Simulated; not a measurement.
# BN: a line through an energy map

Aim: follow the energy of BN (F-43m, No. 216; 2 atoms in the cell) along one coordinate, amplitude of mode 6 (1045 cm⁻¹), with the other held at amplitude of mode 4 (1045 cm⁻¹) = −0.088 Å.

Program: an electronic-structure code. Level of theory: DFT PBEsol, scalar-relativistic, plane waves, PAW. These are calculated values, not measurements.

1 further run of the same task is left out (set aside as unsound or not needed).

### Step 1. The structure to begin with

It takes space group F-43m (No. 216, cubic). Conventional cell: a = 3.605 Å, b = 3.605 Å, c = 3.605 Å, α = 90.00°, β = 90.00°, γ = 90.00°. Around B (site symmetry -43m) lie 4 N at 1.56 Å. N (site symmetry -43m) has 4 B at 1.56 Å as nearest neighbours.

Coordinates:

```cif
data_structure
_symmetry_space_group_name_H-M 'P 1'
_symmetry_Int_Tables_number 1
_cell_length_a 2.5493
_cell_length_b 2.5493
_cell_length_c 2.5493
_cell_angle_alpha 60.000
_cell_angle_beta 60.000
_cell_angle_gamma 60.000
_cell_volume 11.71
loop_
_atom_site_label
_atom_site_type_symbol
_atom_site_fract_x
_atom_site_fract_y
_atom_site_fract_z
_atom_site_occupancy
B1 B 0.00000 0.00000 0.00000 1
N1 N 0.75000 0.75000 0.75000 1
```

It goes back to an entry of the Materials Project.

This cell was relaxed beforehand with the same method: volume 5.86 Å³/atom, gap on the mesh 4.29 eV.

### Step 2. What is varied

The energy is mapped over two normal modes frozen in (zone-centre modes of the cell shown).

The axes are (1) amplitude of mode 4 (1045 cm⁻¹), largest displacement: 9 values from −0.088 Å; (2) amplitude of mode 6 (1045 cm⁻¹), largest displacement: 9 values from −0.088 Å.

Nothing else is relaxed (the cell and all other modes fixed). Energies count from the relaxed high-symmetry cell. Points are written as (first, second).

The modes come from a phonon run on the reference cell, made beforehand.

Displacement patterns for an amplitude of 1 (Å):

| atom | x1 | y1 | z1 | x2 | y2 | z2 |
| --- | --- | --- | --- | --- | --- | --- |
| B1 | 1.000 | 0.000 | 0.000 | 0.000 | 1.000 | 0.000 |
| N2 | -0.772 | 0.000 | 0.000 | 0.000 | -0.772 | 0.000 |

### Step 3. Point (−0.088 Å, −0.088 Å)

input.yaml

```yaml
crystal:
  lattice:
    - [0.0, 1.802602496, 1.802602496]
    - [1.802602496, 0.0, 1.802602496]
    - [1.802602496, 1.802602496, 0.0]
  atoms:
    - { symbol: B, position: [0.0, 0.0, -0.0488183059] }
    - { symbol: "N", position: [0.75, 0.75, 0.7876758682] }
basis:
  ecutwfc: 520.0
kpoints:
  mp_grid: { grid: [12, 12, 12] }
hamiltonian:
  xc: pbesol
  pseudopotentials: { kind: paw, paw: { folder: soft_1 } }
scf:
  occupations: { method: gaussian, width: 0.05 }
output:
  forces: true
  stress: true
  eigenvalues: true
  write_density: true
  write_potential: true
  elf: true
  volumetric_format: npy
```

The run is started by

```
dft run input.yaml --threads 1 --pin off --max-ram 2048MiB --backend cpu --events-out ev --progress --plain --runs-dir out
```

What it wrote, cut to the lines that bear on the results:

```text
Warning: <dir> the record states the generating functional pbe (its physics header spells it `PBE`), which answers neither for hamiltonian.xc's functional nor for the pbesol family's — results may be inconsistent (PPs are generated against a specific XC)
[...]
Warning: RAYON_NUM_THREADS=1 ignored (pool sized by the plan → 1); use --threads N
[...]
Pseudopotentials: kind: paw
Pseudopotential: B, paw, valence charge 3, recommended cutoff 420 eV (normal), <dir>
Pseudopotential: N, paw, valence charge 5, recommended cutoff 420 eV (normal), <dir>
Functional definition: PBEsol
[...]
Crystal: 2 atoms, lattice volume = 11.715 Å³
Basis set: ecut = 520 eV, 331 PW (Γ), exchange–correlation on 40×40×40 points (8 copies of the dense FFT grid, shifted against one another)
Bands: 8, of which v1, the nominal top of the filled ones, is band 4 counted from 1 (3 counted from 0)
Symmetry: 2 space group operations
Space group: Cm (ITA 8), of the structure as read, at distance tolerance 2.3e-5 Å
k-points: 476 of 1728 (time reversal used)
[...]
SCF iter   1: F=—  HF=-534.020565 eV  |F-HF|=—  |Δ(HF+E_count)|=         —  Δρ=1.55e-1  dr2=2.23e0  ethr=3.10e-3  ⟨swp⟩=4.1  Hψ=24424  notcnv=0
[...]
SCF iter   7: F=-533.249610 eV  HF=-533.249610 eV  |F-HF|=1.85e-10  |Δ(HF+E_count)|=   2.46e-9  Δρ=3.19e-6  dr2=3.65e-10  ethr=3.30e-10  ⟨swp⟩=4.6  Hψ=17652  notcnv=0
[...]
SCF converged after 7 iterations
Free energy (F): -533.249610 eV
[...]
E sigma→0 (E₀):  -533.249610 eV
Fermi energy:    13.712881 eV
[...]
--- Forces (eV/Å), atoms counted from 1 ---
  atom   1  B      3.79895147     3.79895147     2.40690759
  atom   2  N     -3.79894477    -3.79894477    -2.40690838
[...]
--- Stress (GPa, compression-positive) ---
       13.231575      15.453678       6.586827
       15.453678      13.231575       6.586827
        6.586803       6.586803      18.398803
  P = ⅓ Tr σ = 14.9540 GPa (149.540 kbar)
--- Band table (eV; the first three rows and the last of 476) ---
  k-point 0: bands = ["-9.1259", "9.0399", "11.4623", "12.5404", "19.4689", "19.6320", "21.1007", "22.7274"]
[...]
```

Wall time 17 s (1 thread of Arm Neoverse N1, shared host); peak memory 0.36 GiB.

Axes a, b and c in the maps are those of this run's conventional cell (a, b, c = 4.415, 2.549, 2.549 Å).

Density in a lattice plane of the grid's cell (edges 4.42 and 2.55 Å, at 0.000 of the third edge), which holds B and N.

Ten even steps from ' ' (0.09 e/Å³) to '@' (3.73 e/Å³):
```
......                  ..::::------::::::......
....                      ......................
..                                    ..........
..                                    ....::....
..                                  ..::::::::..
..                                ..::--====--::
....                            ..--++####**==::
::....                        ::==**%%@@@@##==--
::..........                ..==##%%@@@@@@##==--
............              ..--**%%@@@@@@%%**==::
    ......              ..::==##%%@@@@%%**==--..
  ......                ..::==++****++==--::..  
```
Columns run along the first of these edges and rows up along the second, over one cell in 24 and 12 even steps from the bottom left corner. Atoms in the plane (fractional): B at (0.00, 0.05), N at (0.75, 0.21).

ELF in the same plane.

Ten even steps from '0' (0.00) to '9' (0.91):
```
012211000124678888887300
332110000123567777654333
532100000012334443345677
632100000000111112368998
642100000000000013689998
753211110000000146899998
863222211000001467877888
852233321000014676434799
621233311000146752015899
100233210001367741148997
001233110012578743589972
002322100014688777899720
```
Columns run along the first of these edges and rows up along the second, over one cell in 24 and 12 even steps from the bottom left corner. Atoms in the plane (fractional): B at (0.00, 0.05), N at (0.75, 0.21).

Both are smooth fields of the valence electrons: close to the nuclei they are not physical.

Outside the cores ELF peaks at 0.92 on the B–N line, 0.7 Å from B; 0.89 on the N–B line, 0.8 Å from N.

On the map this point reads 0.594 eV.

### Step 4. Point (−0.088 Å, −0.066 Å)

Changes to input.yaml since step 3:

```diff
@@ -6,4 +6,4 @@
   atoms:
-    - { symbol: B, position: [0.0, 0.0, -0.0488183059] }
-    - { symbol: "N", position: [0.75, 0.75, 0.7876758682] }
+    - { symbol: B, position: [0.0061022882, -0.0061022882, -0.0427160176] }
+    - { symbol: "N", position: [0.7452905165, 0.7547094835, 0.7829663847] }
 basis:
@@ -21,5 +21 @@
   eigenvalues: true
-  write_density: true
-  write_potential: true
-  elf: true
-  volumetric_format: npy
```

The run is started by

```
dft run input.yaml --threads 1 --pin off --max-ram 2048MiB --backend cpu --events-out ev --progress --plain --runs-dir out
```

What it wrote, cut to the lines that bear on the results:

```text
Warning: <dir> the record states the generating functional pbe (its physics header spells it `PBE`), which answers neither for hamiltonian.xc's functional nor for the pbesol family's — results may be inconsistent (PPs are generated against a specific XC)
[...]
Warning: RAYON_NUM_THREADS=1 ignored (pool sized by the plan → 1); use --threads N
[...]
[... 4 set-up lines as earlier in the session ...]
[...]
Crystal: 2 atoms, lattice volume = 11.715 Å³
Basis set: ecut = 520 eV, 331 PW (Γ), exchange–correlation on 40×40×40 points (8 copies of the dense FFT grid, shifted against one another)
Bands: 8, of which v1, the nominal top of the filled ones, is band 4 counted from 1 (3 counted from 0)
Symmetry: 1 space group operations
Space group: P1 (ITA 1), of the structure as read, at distance tolerance 2.3e-5 Å
k-points: 868 of 1728 (time reversal used)
[...]
SCF iter   1: F=—  HF=-534.120581 eV  |F-HF|=—  |Δ(HF+E_count)|=         —  Δρ=1.52e-1  dr2=2.15e0  ethr=3.10e-3  ⟨swp⟩=4.1  Hψ=44459  notcnv=0
[...]
SCF iter   7: F=-533.380597 eV  HF=-533.380597 eV  |F-HF|=2.93e-10  |Δ(HF+E_count)|=  9.14e-10  Δρ=4.24e-6  dr2=4.90e-10  ethr=1.71e-10  ⟨swp⟩=1.0  Hψ=20870  notcnv=0
[...]
SCF converged after 7 iterations
Free energy (F): -533.380597 eV
[...]
E sigma→0 (E₀):  -533.380597 eV
Fermi energy:    13.760612 eV
[...]
--- Forces (eV/Å), atoms counted from 1 ---
  atom   1  B      3.72334205     2.91165660     1.80485297
  atom   2  N     -3.72333532    -2.91165223    -1.80485472
[...]
--- Stress (GPa, compression-positive) ---
        9.537895      11.687484       4.780442
       11.687462      11.179067       6.048554
        4.780397       6.048541      14.078228
  P = ⅓ Tr σ = 11.5984 GPa (115.984 kbar)
--- Band table (eV; the first three rows and the last of 868) ---
  k-point 0: bands = ["-9.1181", "9.2946", "11.4321", "12.4821", "19.4082", "19.6999", "21.1595", "22.4099"]
[...]
```

Run time: 22 s. Hardware: 1 thread of Arm Neoverse N1, shared host; peak memory 0.44 GiB.

That is 0.463 eV from the zero.

### Step 5. Point (−0.088 Å, −0.044 Å)

Changes to input.yaml since step 4:

```diff
@@ -6,4 +6,4 @@
   atoms:
-    - { symbol: B, position: [0.0061022882, -0.0061022882, -0.0427160176] }
-    - { symbol: "N", position: [0.7452905165, 0.7547094835, 0.7829663847] }
+    - { symbol: B, position: [0.0122045765, -0.0122045765, -0.0366137294] }
+    - { symbol: "N", position: [0.7405810329, 0.7594189671, 0.7782569012] }
 basis:
```

The run is started by

```
dft run input.yaml --threads 1 --pin off --max-ram 2048MiB --backend cpu --events-out ev --progress --plain --runs-dir out
```

What it wrote, cut to the lines that bear on the results:

```text
Warning: <dir> the record states the generating functional pbe (its physics header spells it `PBE`), which answers neither for hamiltonian.xc's functional nor for the pbesol family's — results may be inconsistent (PPs are generated against a specific XC)
[...]
Warning: RAYON_NUM_THREADS=1 ignored (pool sized by the plan → 1); use --threads N
[...]
[... 4 set-up lines as earlier in the session ...]
[...]
Crystal: 2 atoms, lattice volume = 11.715 Å³
Basis set: ecut = 520 eV, 331 PW (Γ), exchange–correlation on 40×40×40 points (8 copies of the dense FFT grid, shifted against one another)
Bands: 8, of which v1, the nominal top of the filled ones, is band 4 counted from 1 (3 counted from 0)
[... 2 set-up lines as earlier in the session ...]
k-points: 868 of 1728 (time reversal used)
[...]
SCF iter   1: F=—  HF=-534.193825 eV  |F-HF|=—  |Δ(HF+E_count)|=         —  Δρ=1.50e-1  dr2=2.09e0  ethr=3.10e-3  ⟨swp⟩=4.2  Hψ=44416  notcnv=0
[...]
SCF iter   7: F=-533.475902 eV  HF=-533.475902 eV  |F-HF|=2.13e-10  |Δ(HF+E_count)|=   1.80e-9  Δρ=3.71e-6  dr2=4.04e-10  ethr=1.45e-10  ⟨swp⟩=1.0  Hψ=20834  notcnv=0
[...]
SCF converged after 7 iterations
Free energy (F): -533.475902 eV
[...]
E sigma→0 (E₀):  -533.475902 eV
Fermi energy:    13.782112 eV
[...]
--- Forces (eV/Å), atoms counted from 1 ---
  atom   1  B      3.66995464     1.97103012     1.20281718
  atom   2  N     -3.66994572    -1.97102665    -1.20281824
[...]
--- Stress (GPa, compression-positive) ---
        6.866979       7.834966       3.107344
        7.834937       9.673555       5.642920
        3.107294       5.642915      10.959234
  P = ⅓ Tr σ = 9.1666 GPa (91.666 kbar)
--- Band table (eV; the first three rows and the last of 868) ---
  k-point 0: bands = ["-9.1122", "9.4865", "11.4322", "12.4098", "19.3889", "19.7139", "21.2715", "22.1256"]
[...]
```

Wall time 22 s (1 thread of Arm Neoverse N1, shared host); peak memory 0.44 GiB.

On the map this point reads 0.368 eV.

[end of part 1 of 2]
